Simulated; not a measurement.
**CH2OSSe: one molecule under many settings**

How do the results and run time of CH2OSSe respond when the settings are drawn wide?

The runs use an electronic-structure code, Gaussian basis; the settings change from run to run.

## 1. The relaxed structure

The geometry comes from an earlier relaxation with PBE0-D4 in a triple-zeta def2 set; it is a stationary point.

SMILES `OC(S)=[Se]`, 6 atoms, charge 0, spin multiplicity 1.

Atoms are counted from 1 here; the program's logs count them from 0.

Bond lengths: O1–C2 1.327 Å, O1–H5 0.970 Å, C2–S3 1.735 Å, C2–Se4 1.783 Å, S3–H6 1.340 Å. Angles: C2–O1–H5 107.0°, O1–C2–S3 109.2°, O1–C2–Se4 123.5°, S3–C2–Se4 127.2°, C2–S3–H6 94.4°.

## 2. r2SCAN0/ANO-RCC-VTZP

Options: charge +1, multiplicity 2, atoms shaken by 0.03 Å, high accuracy.

Input file in.yaml:

```yaml
crystal:
  periodic: [false, false, false]
  atoms:
    - {symbol: O, position_ang: [0.278872, 1.206928, -0.678003]}
    - {symbol: C, position_ang: [-0.015682, 0.041178, -0.128216]}
    - {symbol: S, position_ang: [0.667325, 0.069893, 1.489388]}
    - {symbol: Se, position_ang: [-0.899128, -1.277608, -0.886000]}
    - {symbol: H, position_ang: [-0.097742, 1.181695, -1.626177]}
    - {symbol: H, position_ang: [0.177284, -1.174746, 1.750252]}
basis:
  gaussian: {orbitals: ANO-RCC-VTZP}
total_charge: 1
magnetization: {spin_polarized: true, initial_magnetization: 1}
hamiltonian: {xc: {name: r2SCAN0}}
accuracy: high
```

Command:

```bash
$ dft run in.yaml --threads 2 --pin off --events-out ev --progress --plain --max-ram 4352MiB
```

Log:

```text
Functional definition: r2SCAN0
  name "r2SCAN0"
  cite "Bursch, Neugebauer, Ehlert & Grimme, J. Chem. Phys. 156, 134105 (2022) doi:10.1063/5.0086040"
  cite "Furness, Kaplan, Ning, Perdew & Sun, J. Phys. Chem. Lett. 11, 8208 (2020) doi:10.1021/acs.jpclett.0c02405"
  cite "Furness, Kaplan, Ning, Perdew & Sun, J. Phys. Chem. Lett. 11, 9248 (2020) doi:10.1021/acs.jpclett.0c03077"
  parent r2scan
  parameter a = 0.25
  parameter k0 = 0.174
  parameter k1 = 0.065
  parameter a1 = 4.9479
  exchange = (1 - a)*r2scan_x(k0 = k0, k1 = k1, a1 = a1) + a*exact_x
  correlation = r2scan_c
3084 factors; integrals over basis functions are off by at most 4.3e-9 eV
mean field evaluation 1: about -80078.1907 eV, gradient 5.8e1 eV
mean field evaluation 2: about -80011.9526 eV, gradient 1.2e2 eV
mean field evaluation 4: about -80091.8352 eV, gradient 1.5e1 eV
mean field evaluation 8: about -80092.9084 eV, gradient 8.5e-1 eV
mean field evaluation 16: about -80092.9138 eV, gradient 6.2e-3 eV
mean field evaluation 32: about -80092.9138 eV, gradient 3.4e-5 eV
mean field -80092.91376537 eV, -2943.3602919507 hartree, gradient 5.4e-8 eV, S^2 0.758435; 2 other end points of the search recorded, 0 dependent functions left out
reference -80092.91376906 eV, -2943.3602920861 hartree; 33, 32 occupied and 132, 133 virtual orbitals, 3084 factors
Total energy: -80092.91376906 eV, -2943.3602920861 hartree
Relativity: scalar
```

Wall time 2.3 min (2 threads of Arm Neoverse V2, shared host); peak memory 1.3 GiB.

⟨S²⟩ 0.758.

## 3. B97/def2-mTZVPP

This run has the search for lower states set to full.

Input file in.yaml:

```yaml
crystal:
  periodic: [false, false, false]
  atoms:
    - {symbol: O, position_ang: [0.258908, 1.193056, -0.698463]}
    - {symbol: C, position_ang: [-0.015610, 0.033193, -0.115590]}
    - {symbol: S, position_ang: [0.611330, 0.044682, 1.502282]}
    - {symbol: Se, position_ang: [-0.895346, -1.291452, -0.922671]}
    - {symbol: H, position_ang: [-0.104249, 1.151359, -1.596489]}
    - {symbol: H, position_ang: [0.186966, -1.194837, 1.784632]}
basis:
  gaussian: {orbitals: def2-mTZVPP}
hamiltonian: {xc: {name: B97}}
scf: {lower_state_search: full}
output: {forces: true}
```

Launched as before.

Log, cut to the lines that bear on the results:

```text
Functional definition: B97
  name "B97"
  cite "Becke, J. Chem. Phys. 107, 8554 (1997) doi:10.1063/1.475007"
[...]
      + integral(e_c_pw_opposite_spin*poly(b97_u_opposite, cos0, cos1, cos2))
1055 factors; integrals over basis functions are off by at most 9.6e-4 eV
[...]
mean field -79296.85847214 eV, -2914.1057995100 hartree, gradient 1.7e-5 eV, S^2 0.000000; 0 other end points of the search recorded, 0 dependent functions left out
[...]
reference -79296.85849055 eV, -2914.1058001866 hartree; 33, 33 occupied and 83, 83 virtual orbitals, 1055 factors
Total energy: -79296.85849055 eV, -2914.1058001866 hartree
Atom 0 at     0.258908     1.193056    -0.698463 Å, force     0.123010     0.440024    -0.172181 eV/Å
Atom 1 at    -0.015610     0.033193    -0.115590 Å, force    -0.129874    -0.107708    -0.217278 eV/Å
Atom 2 at     0.611330     0.044682     1.502282 Å, force     0.307049     0.135655     0.647029 eV/Å
Atom 3 at    -0.895346    -1.291452    -0.922671 Å, force    -0.249680    -0.362547    -0.244056 eV/Å
Atom 4 at    -0.104249     1.151359    -1.596489 Å, force    -0.020527     0.043366    -0.101853 eV/Å
Atom 5 at     0.186966    -1.194837     1.784632 Å, force    -0.029979    -0.148790     0.088339 eV/Å
Dipole moment:     0.111147     0.168420     0.100784 e Å
```

Wall time 4.7 s (2 threads of Arm Neoverse V2, shared host).

Largest force 0.729 eV/Å, dipole 1.08 D.

## 4. PBE0-DH/def2-mTZVP

Options: density fitting with cc-pVTZ-jkfit, a point charge of -1.00 e beside it.

in.yaml: that of step 3 with these lines changed.

```diff
@@ -10,5 +10,3 @@
 basis:
-  gaussian: {orbitals: def2-mTZVPP}
-hamiltonian: {xc: {name: B97}}
-scf: {lower_state_search: full}
-output: {forces: true}
+  gaussian: {orbitals: def2-mTZVP, fitting: {mean_field: cc-pVTZ-jkfit}, point_charges: [{charge: -1.00, position_ang: [4.387, -0.635, -0.831]}]}
+hamiltonian: {xc: {name: PBE0-DH}}
```

The command is unchanged.

Log, cut to the lines that bear on the results:

```text
Functional definition: PBE0-DH
  name "PBE0-DH"
  cite "Brémond & Adamo, J. Chem. Phys. 135, 024106 (2011) doi:10.1063/1.3604569"
  cite "Perdew, Burke & Ernzerhof, Phys. Rev. Lett. 77, 3865 (1996) doi:10.1103/PhysRevLett.77.3865"
[...]
546 factors; integrals over basis functions are off by at most 1.7e-1 eV
[...]
mean field -79280.78755261 eV, -2913.5152041105 hartree, gradient 3.0e-6 eV, S^2 0.000000; 0 other end points of the search recorded, 0 dependent functions left out
16 core orbitals not correlated: weight in the atoms' cores, before any rotation towards them, 1.000 or more for the frozen orbitals, at most 0.000 for the correlated occupied ones
reference -79280.78756789 eV, -2913.5152046722 hartree; 17, 17 occupied and 74, 74 virtual orbitals, 546 factors
second order -23.49515187 eV of doubles, -0.00000000 eV of singles
Total energy: -79283.72446188 eV, -2913.6231335354 hartree
```

Run time: 1.8 s. Hardware: 2 threads of Arm Neoverse V2, shared host.

## 5. wB97/def2-mTZVPP

This run has the search for lower states set to off.

in.yaml: that of step 4 with these lines changed.

```diff
@@ -10,3 +10,4 @@
 basis:
-  gaussian: {orbitals: def2-mTZVP, fitting: {mean_field: cc-pVTZ-jkfit}, point_charges: [{charge: -1.00, position_ang: [4.387, -0.635, -0.831]}]}
-hamiltonian: {xc: {name: PBE0-DH}}
+  gaussian: {orbitals: def2-mTZVPP}
+hamiltonian: {xc: {name: wB97}}
+scf: {lower_state_search: off}
```

Same command.

Log, cut to the lines that bear on the results:

```text
Functional definition: wB97
  name "wB97"
  cite "Chai & Head-Gordon, J. Chem. Phys. 128, 084106 (2008) doi:10.1063/1.2834918"
  cite "Becke, J. Chem. Phys. 107, 8554 (1997) doi:10.1063/1.475007"
[...]
  # The coefficients of nought are those of the uniform gas.
[...]
      + integral(e_c_pw_opposite_spin*poly(b97_u_opposite, 1, cos1, cos2, cos3, cos4))
[...]
1069 factors; their error is unknown
345 factors; integrals over basis functions are off by at most 1.9e-5 eV
[...]
mean field -79305.65892449 eV, -2914.4292101686 hartree, gradient 5.2e-6 eV, S^2 0.000000; 0 other end points of the search recorded, 0 dependent functions left out
reference -79305.65891681 eV, -2914.4292098865 hartree; 33, 33 occupied and 83, 83 virtual orbitals, 1069 factors
Total energy: -79305.65891681 eV, -2914.4292098865 hartree
Checks for a lower state left out: stability, starts, cluster_reference, orbital_swaps, neighbouring_geometries, increment
```

Wall time 2.2 s (2 threads of Arm Neoverse V2, shared host).

## 6. wB97X/x2c-TZVPPall

This run has atoms shaken by 0.08 Å, density fitting with cc-pVTZ-jkfit, high accuracy.

Input file in.yaml:

```yaml
crystal:
  periodic: [false, false, false]
  atoms:
    - {symbol: O, position_ang: [0.356231, 1.276263, -0.660092]}
    - {symbol: C, position_ang: [-0.087033, 0.113470, -0.081417]}
    - {symbol: S, position_ang: [0.693573, -0.088839, 1.554167]}
    - {symbol: Se, position_ang: [-0.905748, -1.430895, -0.878704]}
    - {symbol: H, position_ang: [-0.130740, 1.221867, -1.748310]}
    - {symbol: H, position_ang: [0.124953, -1.205304, 1.807121]}
basis:
  gaussian: {orbitals: x2c-TZVPPall, fitting: {mean_field: cc-pVTZ-jkfit}}
hamiltonian: {xc: {name: wB97X}}
accuracy: high
```

The command is unchanged.

Log, cut to the lines that bear on the results:

```text
Functional definition: wB97X
  name "wB97X"
  cite "Chai & Head-Gordon, J. Chem. Phys. 128, 084106 (2008) doi:10.1063/1.2834918"
  cite "Becke, J. Chem. Phys. 107, 8554 (1997) doi:10.1063/1.475007"
[...]
  # The coefficients of nought are those of the uniform gas.
[...]
      + exact_x_lr(omega)
[...]
      + integral(e_c_pw_opposite_spin*poly(b97_u_opposite, 1, cos1, cos2, cos3, cos4))
546 factors; integrals over basis functions are off by at most 1.3e0 eV
546 factors; integrals over basis functions are off by at most 1.9e-6 eV
[...]
mean field -80104.69273385 eV, -2943.7931610579 hartree, gradient 3.0e-8 eV, S^2 0.000000; 0 other end points of the search recorded, 0 dependent functions left out
reference -80104.69273140 eV, -2943.7931609679 hartree; 33, 33 occupied and 147, 147 virtual orbitals, 546 factors
Total energy: -80104.69273140 eV, -2943.7931609679 hartree
Relativity: scalar
```

Wall time 21 s (2 threads of Arm Neoverse V2, shared host); peak memory 0.62 GiB.

## 7. SPW92/pcseg-2

This run has coordinates scaled by 0.96, a point charge of -1.00 e beside it, relativity set to scalar.

Input file in.yaml:

```yaml
crystal:
  periodic: [false, false, false]
  atoms:
    - {symbol: O, position_ang: [0.248552, 1.145334, -0.670525]}
    - {symbol: C, position_ang: [-0.014986, 0.031865, -0.110966]}
    - {symbol: S, position_ang: [0.586877, 0.042895, 1.442191]}
    - {symbol: Se, position_ang: [-0.859533, -1.239794, -0.885764]}
    - {symbol: H, position_ang: [-0.100079, 1.105304, -1.532629]}
    - {symbol: H, position_ang: [0.179488, -1.147043, 1.713247]}
basis:
  gaussian: {orbitals: pcseg-2, point_charges: [{charge: -1.00, position_ang: [3.841, -0.237, -0.355]}]}
hamiltonian: {xc: {name: SPW92}, pseudopotentials: {relativity: scalar}}
output: {forces: true}
```

Same command.

Log, cut to the lines that bear on the results:

```text
Functional definition: SPW92
  name "SPW92"
  cite "Dirac, Proc. Camb. Phil. Soc. 26, 376 (1930) doi:10.1017/S0305004100016108"
  cite "Slater, Phys. Rev. 81, 385 (1951) doi:10.1103/PhysRev.81.385"
  cite "Perdew & Wang, Phys. Rev. B 45, 13244 (1992) doi:10.1103/PhysRevB.45.13244"
[...]
1038 factors; their error is unknown
[...]
mean field -79778.76976928 eV, -2931.8157130288 hartree, gradient 6.7e-5 eV, S^2 0.000000; 0 other end points of the search recorded, 0 dependent functions left out
[...]
reference -79778.76980143 eV, -2931.8157142101 hartree; 33, 33 occupied and 132, 132 virtual orbitals, 1038 factors
Total energy: -79778.76980143 eV, -2931.8157142101 hartree
Relativity: scalar
Atom 0 at     0.248552     1.145334    -0.670525 Å, force     1.340484     2.587811     1.051405 eV/Å
Atom 1 at    -0.014986     0.031865    -0.110966 Å, force     0.318713    -0.488745     1.103012 eV/Å
Atom 2 at     0.586877     0.042895     1.442191 Å, force     1.333447     1.649866     1.303637 eV/Å
Atom 3 at    -0.859533    -1.239794    -0.885764 Å, force    -1.398682    -1.984769    -1.247887 eV/Å
Atom 4 at    -0.100079     1.105304    -1.532629 Å, force    -0.855682    -0.008547    -2.666183 eV/Å
Atom 5 at     0.179488    -1.147043     1.713247 Å, force    -0.595767    -1.782265     0.418333 eV/Å
Dipole moment:     0.473166     0.240299     0.156027 e Å
```

It took 1.6 s on 2 threads of Arm Neoverse V2, shared host.

Largest force 3.098 eV/Å, dipole 2.66 D.

## 8. r2SCANh/6-31G

Options: finite nuclei, D4 dispersion, high accuracy.

Input file in.yaml:

```yaml
crystal:
  periodic: [false, false, false]
  atoms:
    - {symbol: O, position_ang: [0.258908, 1.193056, -0.698463]}
    - {symbol: C, position_ang: [-0.015610, 0.033193, -0.115590]}
    - {symbol: S, position_ang: [0.611330, 0.044682, 1.502282]}
    - {symbol: Se, position_ang: [-0.895346, -1.291452, -0.922671]}
    - {symbol: H, position_ang: [-0.104249, 1.151359, -1.596489]}
    - {symbol: H, position_ang: [0.186966, -1.194837, 1.784632]}
basis:
  gaussian: {orbitals: 6-31G, nuclear_model: gaussian}
hamiltonian: {xc: {name: r2SCANh}, dispersion: d4}
accuracy: high
output: {forces: true}
```

Same command.

Log, cut to the lines that bear on the results:

```text
Functional definition: r2SCANh
  name "r2SCANh"
  cite "Bursch, Neugebauer, Ehlert & Grimme, J. Chem. Phys. 156, 134105 (2022) doi:10.1063/5.0086040"
  cite "Furness, Kaplan, Ning, Perdew & Sun, J. Phys. Chem. Lett. 11, 8208 (2020) doi:10.1021/acs.jpclett.0c02405"
  cite "Furness, Kaplan, Ning, Perdew & Sun, J. Phys. Chem. Lett. 11, 9248 (2020) doi:10.1021/acs.jpclett.0c03077"
  parent r2scan
[...]
1307 factors; integrals over basis functions are off by at most 5.6e-9 eV
[...]
mean field -79284.96022356 eV, -2913.6685469397 hartree, gradient 1.8e-8 eV, S^2 0.000000; 0 other end points of the search recorded, 0 dependent functions left out
[...]
reference -79284.96022405 eV, -2913.6685469575 hartree; 33, 33 occupied and 31, 31 virtual orbitals, 1307 factors
Total energy: -79284.99788990 eV, -2913.6699311522 hartree
Atom 0 at     0.258908     1.193056    -0.698463 Å, force     0.270441     0.975738    -0.387724 eV/Å
Atom 1 at    -0.015610     0.033193    -0.115590 Å, force    -0.282081    -0.553466    -0.114739 eV/Å
Atom 2 at     0.611330     0.044682     1.502282 Å, force     0.765544     0.575284     1.347974 eV/Å
Atom 3 at    -0.895346    -1.291452    -0.922671 Å, force    -0.505124    -0.771464    -0.451248 eV/Å
Atom 4 at    -0.104249     1.151359    -1.596489 Å, force    -0.069836     0.440121    -0.673763 eV/Å
Atom 5 at     0.186966    -1.194837     1.784632 Å, force    -0.178944    -0.666213     0.279500 eV/Å
Dipole moment:     0.051634     0.075364     0.050045 e Å
```

It took 6.5 s on 2 threads of Arm Neoverse V2, shared host.

Largest force 1.653 eV/Å, dipole 0.50 D.

## 9. PBEsol/def2-TZVPD

Set apart from the defaults: charge +1, multiplicity 2, D4 dispersion.

in.yaml: that of step 8 with these lines changed.

```diff
@@ -10,5 +10,5 @@
 basis:
-  gaussian: {orbitals: 6-31G, nuclear_model: gaussian}
-hamiltonian: {xc: {name: r2SCANh}, dispersion: d4}
-accuracy: high
-output: {forces: true}
+  gaussian: {orbitals: def2-TZVPD}
+total_charge: 1
+magnetization: {spin_polarized: true, initial_magnetization: 1}
+hamiltonian: {xc: {name: PBEsol}, dispersion: d4}
```

Same command.

Log:

```text
Functional definition: PBEsol
  name "PBEsol"
  cite "Perdew et al., Phys. Rev. Lett. 100, 136406 (2008) doi:10.1103/PhysRevLett.100.136406"
  cite "Perdew, Burke & Ernzerhof, Phys. Rev. Lett. 77, 3865 (1996) doi:10.1103/PhysRevLett.77.3865"
  parent pbesol
  exchange = pbesol_x
  correlation = pbesol_c
1176 factors; their error is unknown
mean field evaluation 1: about -79176.6803 eV, gradient 8.0e1 eV
mean field evaluation 2: about -78872.3464 eV, gradient 2.0e2 eV
mean field evaluation 4: about -79187.4646 eV, gradient 6.0e1 eV
mean field evaluation 8: about -79204.5397 eV, gradient 1.9e0 eV
mean field evaluation 16: about -79204.5443 eV, gradient 4.2e-3 eV
mean field evaluation 32: about -79204.2665 eV, gradient 4.8e0 eV
mean field -79204.54431158 eV, -2910.7133166822 hartree, gradient 7.1e-6 eV, S^2 0.753928; 4 other end points of the search recorded, 0 dependent functions left out
reference -79204.54435425 eV, -2910.7133182502 hartree; 33, 32 occupied and 165, 166 virtual orbitals, 1176 factors
Total energy: -79204.58985440 eV, -2910.7149903501 hartree
```

Run time: 13 s. Hardware: 2 threads of Arm Neoverse V2, shared host; peak memory 0.52 GiB.

⟨S²⟩ 0.754.

## 10. r2SCAN50/6-31G

Options: a point charge of -1.00 e beside it.

in.yaml: that of step 9 with these lines changed.

```diff
@@ -10,5 +10,4 @@
 basis:
-  gaussian: {orbitals: def2-TZVPD}
-total_charge: 1
-magnetization: {spin_polarized: true, initial_magnetization: 1}
-hamiltonian: {xc: {name: PBEsol}, dispersion: d4}
+  gaussian: {orbitals: 6-31G, point_charges: [{charge: -1.00, position_ang: [3.790, -0.454, -0.136]}]}
+hamiltonian: {xc: {name: r2SCAN50}}
+output: {forces: true}
```

Launched as before.

Log, cut to the lines that bear on the results:

```text
Functional definition: r2SCAN50
  name "r2SCAN50"
  cite "Bursch, Neugebauer, Ehlert & Grimme, J. Chem. Phys. 156, 134105 (2022) doi:10.1063/5.0086040"
  cite "Furness, Kaplan, Ning, Perdew & Sun, J. Phys. Chem. Lett. 11, 8208 (2020) doi:10.1021/acs.jpclett.0c02405"
  cite "Furness, Kaplan, Ning, Perdew & Sun, J. Phys. Chem. Lett. 11, 9248 (2020) doi:10.1021/acs.jpclett.0c03077"
  parent r2scan
[...]
656 factors; integrals over basis functions are off by at most 4.1e-4 eV
[...]
mean field -79284.02487870 eV, -2913.6341736502 hartree, gradient 4.7e-5 eV, S^2 0.000000; 0 other end points of the search recorded, 0 dependent functions left out
[...]
reference -79284.02488315 eV, -2913.6341738135 hartree; 33, 33 occupied and 31, 31 virtual orbitals, 656 factors
Total energy: -79284.02488315 eV, -2913.6341738135 hartree
Atom 0 at     0.258908     1.193056    -0.698463 Å, force    -0.642469    -0.070112    -0.656276 eV/Å
Atom 1 at    -0.015610     0.033193    -0.115590 Å, force     0.556856     0.275263     0.339274 eV/Å
Atom 2 at     0.611330     0.044682     1.502282 Å, force     0.249441     0.246389     0.594306 eV/Å
Atom 3 at    -0.895346    -1.291452    -0.922671 Å, force    -0.477899    -0.516028    -0.356813 eV/Å
Atom 4 at    -0.104249     1.151359    -1.596489 Å, force     0.406722     0.469941    -0.082966 eV/Å
Atom 5 at     0.186966    -1.194837     1.784632 Å, force     0.006693    -0.383331     0.154266 eV/Å
Dipole moment:     0.325110     0.146461     0.145843 e Å
```

Run time: 2.5 s. Hardware: 2 threads of Arm Neoverse V2, shared host.

Largest force 0.921 eV/Å, dipole 1.85 D.

## 11. The runs in one table

```tsv
level	charge	multiplicity	geometry	functions	energy (eV)	time
r2SCAN0/ANO-RCC-VTZP	1	2	shaken	165	-80092.914	2.3 min
B97/def2-mTZVPP	0	1	relaxed	116	-79296.858	4.7 s
PBE0-DH/def2-mTZVP	0	1	relaxed, point charge	107	-79283.724	1.8 s
wB97/def2-mTZVPP	0	1	relaxed	116	-79305.659	2.2 s
wB97X/x2c-TZVPPall	0	1	shaken	180	-80104.693	21 s
SPW92/pcseg-2	0	1	scaled, point charge	165	-79778.770	1.6 s
r2SCANh/6-31G	0	1	relaxed	64	-79284.998	6.5 s
PBEsol/def2-TZVPD	1	2	relaxed	198	-79204.590	13 s
r2SCAN50/6-31G	0	1	relaxed, point charge	64	-79284.025	2.5 s
```

## 12. Summary of results

| quantity | value |
| --- | --- |
| runs | 9 |
| quickest | SPW92/pcseg-2, 1.6 s |
| slowest | r2SCAN0/ANO-RCC-VTZP, 2.3 min |
| spread of total energies, same state and geometry | 20.7 eV |
| dipole, same state and geometry | 0.50 to 1.08 D |

What this shows: Run time spans a factor of 82, from SPW92/pcseg-2 to r2SCAN0/ANO-RCC-VTZP. The jobs differ in tasks and options as well as level. At the PBE0-D4/def2-TZVP geometry and in the same state, runs without warnings or point charges leave forces up to 1.65 eV/Å (r2SCANh/6-31G).
